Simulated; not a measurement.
# Sr: single points about a listed cell, part 2 of 2

Aim: see how energy, forces, stress and gap of Sr answer to moves of single atoms, further strains and shifts, swapped elements, distortions that keep the symmetry, other functionals. Nothing is relaxed unless a step says so.

DFT PBEsol, scalar-relativistic, plane waves, PAW. Earlier steps stand in the parts before.

## 6. A change within the space group

The change: strain xx, yy, zz, yz, xz, xy = -1.5, -1.5, +1.5, +0.0, +0.0, +0.0 %; atoms moved by 0.06 Å root mean square, at most 0.06 Å.

Input file input.yaml:

```yaml
crystal:
  lattice:
    - [-4.0972916985, 4.0972916985, 3.631459669]
    - [4.0972916985, -4.0972916985, 3.631459669]
    - [4.0972916985, 4.0972916985, -3.631459669]
  atoms:
    - { symbol: Sr, position: [0.1594483589, 0.6594483589, 0.8188967078] }
    - { symbol: Sr, position: [0.8405516411, 0.3405516411, 0.1811032922] }
    - { symbol: Sr, position: [0.6594483589, 0.8405516411, 0.5] }
    - { symbol: Sr, position: [0.3405516411, 0.1594483589, 0.5] }
basis:
  ecutwfc: 420
kpoints:
  mp_grid: { grid: [8, 8, 8] }
hamiltonian:
  xc: pbesol
scf:
  occupations: { method: gaussian, width: 0.1 }
output:
  forces: true
  stress: true
  eigenvalues: true
```

The program printed, cut to the lines that bear on the results:

```text
Warning: RAYON_NUM_THREADS=1 ignored (pool sized by the plan → 1); use --threads N
[...]
Pseudopotentials: kind: paw
Pseudopotential: Sr, paw, valence charge 10, recommended cutoff 420 eV (normal), Sr.paw
Functional definition: PBEsol
[...]
Crystal: 4 atoms, lattice volume = 243.857 Å³
Basis set: ecut = 420 eV, 4825 PW (Γ), exchange–correlation on 96×96×96 points (8 copies of the dense FFT grid, shifted against one another)
Bands: 24, of which v1, the nominal top of the filled ones, is band 20 counted from 1 (19 counted from 0)
Symmetry: 16 space group operations
Space group: I4/mcm (ITA 140), of the structure as read, at distance tolerance 6.2e-5 Å
k-points: 59 of 512
[...]
SCF iter   1: F=—  HF=-13968.136420 eV  |F-HF|=—  |Δ(HF+E_count)|=         —  Δρ=2.27e-3  dr2=4.02e-2  ethr=1.77e-3  ⟨swp⟩=8.9  Hψ=7561  notcnv=0
[...]
SCF iter   7: F=-13968.130844 eV  HF=-13968.130844 eV  |F-HF|=1.06e-9  |Δ(HF+E_count)|=   9.06e-9  Δρ=2.21e-6  dr2=1.34e-8  ethr=2.50e-10  ⟨swp⟩=8.7  Hψ=7712  notcnv=0
[...]
SCF converged after 7 iterations
Free energy (F): -13968.130844 eV
[...]
E sigma→0 (E₀):  -13968.119957 eV
Entropy (-TS):   -0.021776 eV (-5.444 meV/atom)
Fermi energy:    4.245370 eV
[...]
--- Forces (eV/Å), atoms counted from 1 ---
  atom   1  Sr     0.26480176     0.26480176     0.00000000
  atom   2  Sr    -0.26480176    -0.26480176     0.00000000
  atom   3  Sr    -0.26480176     0.26480176     0.00000000
  atom   4  Sr     0.26480176    -0.26480176    -0.00000000
[...]
--- Stress (GPa, compression-positive) ---
       -0.158998      -0.000000      -0.000000
       -0.000000      -0.158998       0.000000
       -0.000000       0.000000      -1.286638
  P = ⅓ Tr σ = -0.5349 GPa (-5.349 kbar)
--- Band table (eV; the first three rows and the last of 59) ---
[... band rows left out ...]
[...]
```

Run time: 16 s. Hardware: 1 thread of an Arm CPU, shared host; peak memory 0.54 GiB.

## 7. A distortion of lower symmetry

What differs from the listed cell: strain xx, yy, zz, yz, xz, xy = +2.9, +2.9, -0.1, +0.0, +0.0, +0.0 %; atoms moved by 0.15 Å root mean square, at most 0.15 Å.

Input file input.yaml:

```yaml
crystal:
  lattice:
    - [-4.2784361715, 4.2784361715, 3.5726569772]
    - [4.2784361715, -4.2784361715, 3.5726569772]
    - [4.2784361715, 4.2784361715, -3.5726569772]
  atoms:
    - { symbol: Sr, position: [0.1883731238, 0.6883731238, 0.8367306242] }
    - { symbol: Sr, position: [0.8516424896, 0.3516424896, 0.1632693758] }
    - { symbol: Sr, position: [0.6483575104, 0.8116268762, 0.5] }
    - { symbol: Sr, position: [0.3116268762, 0.1483575104, 0.5] }
basis:
  ecutwfc: 420
kpoints:
  mp_grid: { grid: [8, 8, 8] }
hamiltonian:
  xc: pbesol
scf:
  occupations: { method: gaussian, width: 0.1 }
output:
  forces: true
  stress: true
  eigenvalues: true
```

The program printed, cut to the lines that bear on the results:

```text
Warning: RAYON_NUM_THREADS=1 ignored (pool sized by the plan → 1); use --threads N
[...]
[... 3 set-up lines as earlier in the session ...]
[...]
Crystal: 4 atoms, lattice volume = 261.590 Å³
Basis set: ecut = 420 eV, 5095 PW (Γ), exchange–correlation on 96×96×96 points (8 copies of the dense FFT grid, shifted against one another)
Bands: 24, of which v1, the nominal top of the filled ones, is band 20 counted from 1 (19 counted from 0)
Symmetry: 8 space group operations
Space group: I-42m (ITA 121), of the structure as read, at distance tolerance 6.4e-5 Å
k-points: 59 of 512 (time reversal used)
[...]
SCF iter   1: F=—  HF=-13968.063462 eV  |F-HF|=—  |Δ(HF+E_count)|=         —  Δρ=1.87e-3  dr2=2.70e-2  ethr=1.77e-3  ⟨swp⟩=8.9  Hψ=7570  notcnv=0
[...]
SCF iter   7: F=-13968.060798 eV  HF=-13968.060798 eV  |F-HF|=4.29e-10  |Δ(HF+E_count)|=   3.06e-8  Δρ=2.25e-6  dr2=1.11e-8  ethr=2.50e-10  ⟨swp⟩=9.3  Hψ=7579  notcnv=0
[...]
SCF converged after 7 iterations
Free energy (F): -13968.060798 eV
[...]
E sigma→0 (E₀):  -13968.050302 eV
Entropy (-TS):   -0.020991 eV (-5.248 meV/atom)
Fermi energy:    3.862697 eV
[...]
--- Forces (eV/Å), atoms counted from 1 ---
  atom   1  Sr    -0.05365102    -0.05365102    -0.11786671
  atom   2  Sr     0.05365102     0.05365102    -0.11786671
  atom   3  Sr     0.05365102    -0.05365102     0.11786671
  atom   4  Sr    -0.05365102     0.05365102     0.11786671
[...]
--- Stress (GPa, compression-positive) ---
       -1.372368       0.000000       0.000000
        0.000000      -1.372368      -0.000000
        0.000000      -0.000000      -0.645666
  P = ⅓ Tr σ = -1.1301 GPa (-11.301 kbar)
--- Band table (eV; the first three rows and the last of 59) ---
[... band rows left out ...]
[...]
```

Wall time 31 s (1 thread of an Arm CPU, shared host); peak memory 0.55 GiB.

## 8. One element swapped, cell strained: Sr → Ba, first probe

What differs from the listed cell: Ba takes all sites of Sr, and lengths are scaled by 1.062 as a first guess of the size; strain xx, yy, zz, yz, xz, xy = -2.0, -2.0, -2.0, +0.0, +0.0, +0.0 %.

Input file input.yaml:

```yaml
crystal:
  lattice:
    - [-4.3274048058, 4.3274048058, 3.7220799768]
    - [4.3274048058, -4.3274048058, 3.7220799768]
    - [4.3274048058, 4.3274048058, -3.7220799768]
  atoms:
    - { symbol: Ba, position: [0.16454952, 0.66454952, 0.82909903] }
    - { symbol: Ba, position: [0.83545048, 0.33545048, 0.17090097] }
    - { symbol: Ba, position: [0.66454952, 0.83545048, 0.5] }
    - { symbol: Ba, position: [0.33545048, 0.16454952, 0.5] }
basis:
  ecutwfc: 420
kpoints:
  mp_grid: { grid: [4, 4, 4] }
hamiltonian:
  xc: pbesol
scf:
  occupations: { method: gaussian, width: 0.1 }
output:
  forces: true
  stress: true
  eigenvalues: true
```

The program printed, cut to the lines that bear on the results:

```text
[...]
SCF converged after 7 iterations
Free energy (F): -23449.724114 eV
[...]
E sigma→0 (E₀):  -23449.707658 eV
Entropy (-TS):   -0.032911 eV (-8.228 meV/atom)
Fermi energy:    4.966336 eV
[...]
--- Forces (eV/Å), atoms counted from 1 ---
  atom   1  Ba     0.11995387     0.11995387     0.00000000
  atom   2  Ba    -0.11995387    -0.11995387     0.00000000
  atom   3  Ba    -0.11995387     0.11995387     0.00000000
  atom   4  Ba     0.11995387    -0.11995387     0.00000000
[...]
--- Stress (GPa, compression-positive) ---
       -0.741214       0.000000       0.000000
        0.000000      -0.741214       0.000000
        0.000000       0.000000      -0.578565
  P = ⅓ Tr σ = -0.6870 GPa (-6.870 kbar)
--- Band table (eV; the first three rows and the last of 13) ---
  k-point 0: bands = ["-24.0403", "-24.0067", "-23.9767", "-23.9767", "-9.4033", "-9.2962", "-9.2621", "-9.2621", "-9.2395", "-9.2395", "-9.1713", "-9.1060", "-9.0692", "-8.9578", "-8.9497", "-8.9497", "2.3096", "4.8034", "4.8082", "5.0638", "5.0759", "5.0759", "5.5976", "6.2020"]
[...]
```

It took 6.7 s on 1 thread of an Arm CPU, shared host; peak memory 0.44 GiB.

## 9. One element swapped, cell strained: Sr → Ba

input.yaml: that of step 8 with these lines changed.

```diff
@@ -13,3 +13,3 @@
 kpoints:
-  mp_grid: { grid: [4, 4, 4] }
+  mp_grid: { grid: [8, 8, 8] }
 hamiltonian:
@@ -22 +22,2 @@
   eigenvalues: true
+  populations: true
```

The program printed, cut to the lines that bear on the results:

```text
Warning: RAYON_NUM_THREADS=1 ignored (pool sized by the plan → 1); use --threads N
[...]
[... 1 set-up line as earlier in the session ...]
Pseudopotential: Ba, paw, valence charge 10, recommended cutoff 420 eV (normal), Ba.paw
[... 1 set-up line as earlier in the session ...]
[...]
Crystal: 4 atoms, lattice volume = 278.805 Å³
Basis set: ecut = 420 eV, 5449 PW (Γ), exchange–correlation on 96×96×96 points (8 copies of the dense FFT grid, shifted against one another)
Bands: 24, of which v1, the nominal top of the filled ones, is band 20 counted from 1 (19 counted from 0)
[... 1 set-up line as earlier in the session ...]
Space group: I4/mcm (ITA 140), of the structure as read, at distance tolerance 6.5e-5 Å
k-points: 59 of 512
[...]
SCF iter   1: F=—  HF=-23449.760476 eV  |F-HF|=—  |Δ(HF+E_count)|=         —  Δρ=3.09e-3  dr2=1.51e-1  ethr=1.77e-3  ⟨swp⟩=8.2  Hψ=7655  notcnv=0
[...]
SCF iter   7: F=-23449.732427 eV  HF=-23449.732427 eV  |F-HF|=7.32e-9  |Δ(HF+E_count)|=   1.59e-7  Δρ=2.35e-6  dr2=2.42e-8  ethr=2.50e-10  ⟨swp⟩=10.2  Hψ=8038  notcnv=0
[...]
SCF converged after 7 iterations
Free energy (F): -23449.732427 eV
[...]
E sigma→0 (E₀):  -23449.714387 eV
Entropy (-TS):   -0.036081 eV (-9.020 meV/atom)
Fermi energy:    4.978951 eV
[...]
--- Forces (eV/Å), atoms counted from 1 ---
  atom   1  Ba     0.11525320     0.11525320     0.00000000
  atom   2  Ba    -0.11525320    -0.11525320     0.00000000
  atom   3  Ba    -0.11525320     0.11525320     0.00000000
  atom   4  Ba     0.11525320    -0.11525320     0.00000000
[...]
--- Stress (GPa, compression-positive) ---
       -0.782979       0.000000       0.000000
        0.000000      -0.782979       0.000000
        0.000000      -0.000000      -0.656320
  P = ⅓ Tr σ = -0.7408 GPa (-7.408 kbar)
--- Band table (eV; the first three rows and the last of 59) ---
[... band rows left out ...]
[...]
--- Löwdin populations: 4 sites ---
  site symbol       q [e]
     0     Ba      9.3901
     1     Ba      9.3901
     2     Ba      9.3901
     3     Ba      9.3901
  spilling = 0.060992 (of n_electrons = 40.000000)
```

It took 34 s on 1 thread of an Arm CPU, shared host; peak memory 0.59 GiB.

Site by site:

```csv
atom,Löwdin electrons
Ba1,9.39
Ba2,9.39
Ba3,9.39
Ba4,9.39
```

The Löwdin counts miss 2.44 of the 40 electrons, which the atomic orbitals do not span, so they are no charges.

## 10. Summary of results

What follows sums up all 2 parts.

```
step                                         case  energy (meV/atom)  pressure (GPa)  largest force (eV/Å)  gap on the mesh (eV)
   2                      a single atom displaced               +0.0            -0.8                  0.19                  0.00
   3             functional and cell changed: PBE                n/a            -0.7                  0.09                  0.00
   5  one element swapped, cell strained: Sr → Mg                n/a            -5.4                  0.05                  0.00
   6              a change within the space group              +13.1            -0.5                  0.37                  0.00
   7               a distortion of lower symmetry              +30.5            -1.1                  0.14                  0.00
   9  one element swapped, cell strained: Sr → Ba                n/a            -0.7                  0.16                  0.00
```

Energies are counted from step 2, with the smearing taken to zero. Other atoms or functionals have another zero of energy (n/a). A gap of 0.00 means none on the mesh at this level.

What this shows: Among the distorted cells of the listed formula and level the largest force, 0.37 eV/Å, comes in step 6, shared by 4 atoms. The distorted cells of the listed formula and level show no gap on the mesh.
